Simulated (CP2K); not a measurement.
# TiTeS (P3m1) in CP2K: reference runs, part 2 of 3

CP2K 2026.2. Earlier steps stand in the parts before.

### 5 Single point, PBEsol, 24.95 Å³/atom (volume scaled by 1.02)

Contents of tites_eos.inp:

```
&GLOBAL
  PROJECT tites_eos
  RUN_TYPE ENERGY_FORCE
  PRINT_LEVEL LOW
&END GLOBAL
&FORCE_EVAL
  METHOD QS
  STRESS_TENSOR ANALYTICAL
  &DFT
    BASIS_SET_FILE_NAME BASIS_MOLOPT_UZH
    POTENTIAL_FILE_NAME POTENTIAL_UZH
    WFN_RESTART_FILE_NAME previous-RESTART.kp
    &MGRID
      CUTOFF 450
      REL_CUTOFF 60
      NGRIDS 4
    &END MGRID
    &QS
      METHOD GPW
      EPS_DEFAULT 1.0E-10
    &END QS
    &KPOINTS
      SCHEME MONKHORST-PACK 9 9 4
      GAMMA_CENTERED T
      SYMMETRY T
      SYMMETRY_BACKEND SPGLIB
    &END KPOINTS
    &SCF
      SCF_GUESS RESTART
      EPS_SCF 1.0E-6
      MAX_SCF 100
      ADDED_MOS 15
      CHOLESKY OFF
      EPS_EIGVAL 1.0E-7
      &DIAGONALIZATION ON
        ALGORITHM STANDARD
      &END DIAGONALIZATION
      &MIXING ON
        METHOD BROYDEN_MIXING
        ALPHA 0.4
        BETA 1.5
        NBUFFER 8
      &END MIXING
      &SMEAR ON
        METHOD FERMI_DIRAC
        ELECTRONIC_TEMPERATURE 580.23
      &END SMEAR
    &END SCF
    &XC
      &XC_FUNCTIONAL
        &GGA_X_PBE_SOL
        &END GGA_X_PBE_SOL
        &GGA_C_PBE_SOL
        &END GGA_C_PBE_SOL
      &END XC_FUNCTIONAL
    &END XC
    &PRINT
      &KPOINTS ON
      &END KPOINTS
      &MULLIKEN ON
      &END MULLIKEN
      &MO ON
        ENERGIES T
        OCCUPATION_NUMBERS T
        &EACH
          QS_SCF 0
        &END EACH
        ADD_LAST NUMERIC
      &END MO
    &END PRINT
  &END DFT
  &SUBSYS
    &CELL
      ABC 3.6273661718 3.6273661719 6.5688034441
      ALPHA_BETA_GAMMA 90.0000000000 90.0000000000 119.9999999993
      PERIODIC XYZ
    &END CELL
    &COORD
      SCALED
      Te  0.0000000000 0.0000000000 0.7470097000
      Ti  0.3333333333 0.6666666667 0.0332652300
      S   0.6666666667 0.3333333333 0.2197240700
    &END COORD
    &KIND Te
      BASIS_SET TZVP-MOLOPT-PBE-GTH-q6
      POTENTIAL GTH-PBE-q6
    &END KIND
    &KIND Ti
      BASIS_SET TZVP-MOLOPT-PBE-GTH-q12
      POTENTIAL GTH-PBE-q12
    &END KIND
    &KIND S
      BASIS_SET TZVP-MOLOPT-PBE-GTH-q6
      POTENTIAL GTH-PBE-q6
    &END KIND
    &PRINT
      &ATOMIC_COORDINATES ON
      &END ATOMIC_COORDINATES
      &CELL ON
      &END CELL
      &SYMMETRY ON
      &END SYMMETRY
    &END PRINT
  &END SUBSYS
  &PRINT
    &FORCES ON
    &END FORCES
    &STRESS_TENSOR ON
    &END STRESS_TENSOR
  &END PRINT
&END FORCE_EVAL
```

On the command line:

```console
OMP_NUM_THREADS=1 cp2k.psmp -i tites_eos.inp -o tites_eos.out
```

Run time: 29 s. Hardware: 1 thread of Intel Xeon Platinum 8488C (Sapphire Rapids), shared host; peak memory 0.38 GiB.

The run converged. Its results:

```
Free energy            : -2079.3047 eV
Pressure               : -2.9 GPa
Largest force          : 0.254 eV/Å
Band gap on the k mesh : none (metal or under the smearing width)
Mulliken charges       : Te +0.16; Ti -0.04; S -0.12 e
```

Caveat: Mulliken charges move with the basis; with these potentials and basis sets, volumes of gold and of layered tellurides can stand 1.5 % and more from those of plane-wave programs; the potentials were made for another functional, which shifts forces and pressure; this functional lacks dispersion, which binds the layers, so the pressure and a relaxed spacing across them are unreliable; the basis of atomic orbitals isn't converged, which shifts pressures, moduli and gaps.

### 6 Single point, PBEsol, 23.48 Å³/atom (volume scaled by 0.96)

Changes to tites_eos.inp since step 5:

```diff
@@ -73,4 +73,4 @@
     &CELL
-      ABC 3.6273661718 3.6273661719 6.5688034441
-      ALPHA_BETA_GAMMA 90.0000000000 90.0000000000 119.9999999993
+      ABC 3.5547992971 3.5547992972 6.4373919698
+      ALPHA_BETA_GAMMA 90.0000000000 90.0000000000 120.0000000002
       PERIODIC XYZ
```

Potentials or basis: POTENTIAL_UZH Te GTH-PBE-q6, Ti GTH-PBE-q12, S GTH-PBE-q6; TZVP-MOLOPT-PBE-GTH basis.

On the command line:

```console
OMP_NUM_THREADS=1 cp2k.psmp -i tites_eos.inp -o tites_eos.out
```

It took 34 s on 1 thread of Intel Xeon Platinum 8488C (Sapphire Rapids), shared host; peak memory 0.37 GiB.

Results (log left out):

- Free energy: -2079.3249 eV
- Pressure: 1.7 GPa
- Largest force: 0.596 eV/Å
- Band gap on the k mesh: none (metal or under the smearing width)
- Mulliken charges: Te +0.18; Ti -0.11; S -0.08 e

Caveat: Mulliken charges move with the basis; with these potentials and basis sets, volumes of gold and of layered tellurides can stand 1.5 % and more from those of plane-wave programs; the potentials were made for another functional, which shifts forces and pressure; this functional lacks dispersion, which binds the layers, so the pressure and a relaxed spacing across them are unreliable; the basis of atomic orbitals isn't converged, which shifts pressures, moduli and gaps.

### 7 Single point, PBEsol, 25.44 Å³/atom (volume scaled by 1.04)

Changes to tites_eos.inp since step 6:

```diff
@@ -73,4 +73,4 @@
     &CELL
-      ABC 3.5547992971 3.5547992972 6.4373919698
-      ALPHA_BETA_GAMMA 90.0000000000 90.0000000000 120.0000000002
+      ABC 3.6509211576 3.6509211577 6.6114592071
+      ALPHA_BETA_GAMMA 90.0000000000 90.0000000000 119.9999999992
       PERIODIC XYZ
```

On the command line:

```console
OMP_NUM_THREADS=1 cp2k.psmp -i tites_eos.inp -o tites_eos.out
```

Wall time 34 s (1 thread of Intel Xeon Platinum 8488C (Sapphire Rapids), shared host); peak memory 0.38 GiB.

It converged, with:

* Free energy: -2079.2725 eV
* Pressure: -4.1 GPa
* Largest force: 0.429 eV/Å
* Band gap on the k mesh: none (metal or under the smearing width)
* Mulliken charges: Te +0.16; Ti -0.02; S -0.13 e

Caveat: Mulliken charges move with the basis; with these potentials and basis sets, volumes of gold and of layered tellurides can stand 1.5 % and more from those of plane-wave programs; the potentials were made for another functional, which shifts forces and pressure; this functional lacks dispersion, which binds the layers, so the pressure and a relaxed spacing across them are unreliable; the basis of atomic orbitals isn't converged, which shifts pressures, moduli and gaps.

### 8 Single point, PBEsol, 22.99 Å³/atom (volume scaled by 0.94)

Changes to tites_eos.inp since step 7:

```diff
@@ -73,4 +73,4 @@
     &CELL
-      ABC 3.6509211576 3.6509211577 6.6114592071
-      ALPHA_BETA_GAMMA 90.0000000000 90.0000000000 119.9999999992
+      ABC 3.5299397475 3.5299397474 6.3923737699
+      ALPHA_BETA_GAMMA 90.0000000000 90.0000000000 119.9999999998
       PERIODIC XYZ
```

On the command line:

```console
OMP_NUM_THREADS=1 cp2k.psmp -i tites_eos.inp -o tites_eos.out
```

It took 34 s on 1 thread of Intel Xeon Platinum 8488C (Sapphire Rapids), shared host; peak memory 0.36 GiB.

Results (log left out):

```yaml
Free_energy: -2079.3011 eV
Pressure: 3.5 GPa
Largest_force: 0.834 eV/Å
Band_gap_on_the_k_mesh: none (metal or under the smearing width)
Mulliken_charges: Te +0.19; Ti -0.13; S -0.06 e
```

Caveat: Mulliken charges move with the basis; with these potentials and basis sets, volumes of gold and of layered tellurides can stand 1.5 % and more from those of plane-wave programs; the potentials were made for another functional, which shifts forces and pressure; this functional lacks dispersion, which binds the layers, so the pressure and a relaxed spacing across them are unreliable; the basis of atomic orbitals isn't converged, which shifts pressures, moduli and gaps.

### 9 Single point, PBEsol, 25.93 Å³/atom (volume scaled by 1.06)

Changes to tites_eos.inp since step 8:

```diff
@@ -73,4 +73,4 @@
     &CELL
-      ABC 3.5299397475 3.5299397474 6.3923737699
-      ALPHA_BETA_GAMMA 90.0000000000 90.0000000000 119.9999999998
+      ABC 3.6741760595 3.6741760595 6.6535715477
+      ALPHA_BETA_GAMMA 90.0000000000 90.0000000000 120.0000000007
       PERIODIC XYZ
```

Potentials or basis: POTENTIAL_UZH Te GTH-PBE-q6, Ti GTH-PBE-q12, S GTH-PBE-q6; TZVP-MOLOPT-PBE-GTH basis.

On the command line:

```console
OMP_NUM_THREADS=1 cp2k.psmp -i tites_eos.inp -o tites_eos.out
```

It took 33 s on 1 thread of Intel Xeon Platinum 8488C (Sapphire Rapids), shared host; peak memory 0.38 GiB.

The run converged. Its results:

```yaml
Free_energy: -2079.2296 eV
Pressure: -5.2 GPa
Largest_force: 0.593 eV/Å
Band_gap_on_the_k_mesh: none (metal or under the smearing width)
Mulliken_charges: Te +0.15; Ti -0.00; S -0.15 e
```

Caveat: Mulliken charges move with the basis; with these potentials and basis sets, volumes of gold and of layered tellurides can stand 1.5 % and more from those of plane-wave programs; the potentials were made for another functional, which shifts forces and pressure; this functional lacks dispersion, which binds the layers, so the pressure and a relaxed spacing across them are unreliable; the basis of atomic orbitals isn't converged, which shifts pressures, moduli and gaps.

### 10 Equation of state, PBEsol

No new run: the results of the series are fitted here.

What came out:

| Quantity | Value |
| --- | --- |
| Equilibrium volume | 23.97 Å³/atom |
| Bulk modulus at fixed shape and positions | 79 GPa |
| Pressure derivative of the bulk modulus | 4.3 |

Energy against volume, from the lowest point:
```csv
volume (Å³/atom),energy (meV/atom)
22.994,10.41
23.483,2.48
23.972,0.00
24.461,2.39
24.950,9.22
25.440,19.95
25.929,34.24
```

Caveat: with these potentials and basis sets, volumes of gold and of layered tellurides can stand 1.5 % and more from those of plane-wave programs; the cell was scaled at fixed shape and fractional positions, which overstates the stiffness of a crystal with free parameters, most of all of layers and chains; the potentials were made for another functional, which shifts forces and pressure; this functional lacks dispersion, which binds the layers, so the pressure and a relaxed spacing across them are unreliable; the basis of atomic orbitals isn't converged, which shifts pressures, moduli and gaps.

(Part 2 of 3 ends here.)
